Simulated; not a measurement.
# TiO: bonding charge in real space, part 4 of 4

For TiO at its listed geometry, this session asks how the density differs from that of free atoms, which states sit where, how the density follows a moved atom, how expansion changes the bonding charge and how the functional moves the density.

DFT PBE+U, scalar-relativistic, plane waves, PAW. Earlier steps stand in the parts before.

**8. Outcome**

What follows sums up all 4 parts.

| quantity | value |
| --- | --- |
| gap on the mesh | none (metal) |
| pressure | 8.9 GPa |
| Bader charges | Ti +1.20 to +1.50, O -1.40 e |
| the states at the Fermi level | Ti 3d (85 %) and O 2p (10 %) |
| stiffness against the shift of O4 | 14.8 eV/Å² |
| at 120 % volume | -20.5 GPa, gap none (metal), Bader Ti +1.21 to +1.53, O -1.43 e |
| with HSE06+U | gap none (metal), 3.6 GPa, 4.5 min against 51 s |

**Reading.** O–Ti (1.97 Å): Δρ is +0.08 e/Å³ at the midpoint. Ti–Ti (2.87 Å): Δρ is −0.02 e/Å³ at the midpoint. O–Ti goes from 1.97 to 2.09 Å with the volume, and the deformation density at its midpoint from +0.08 to +0.07 e/Å³. Spin polarisation is off in the runs that give these values; a magnetic solution could lie lower.

Timing: 5 timed runs behind this (inputs of 6 atoms) took 6.1 s to 4.5 min of wall time each (median 51 s), on 2 threads of Intel Xeon Platinum 8259CL (Skylake/Cascade Lake). Launch command: `dft run input.yaml --threads 2 --pin off --max-ram 4096MiB --backend cpu --events-out ev --progress --plain --runs-dir out`. The hosts were shared, and the program was a development build.
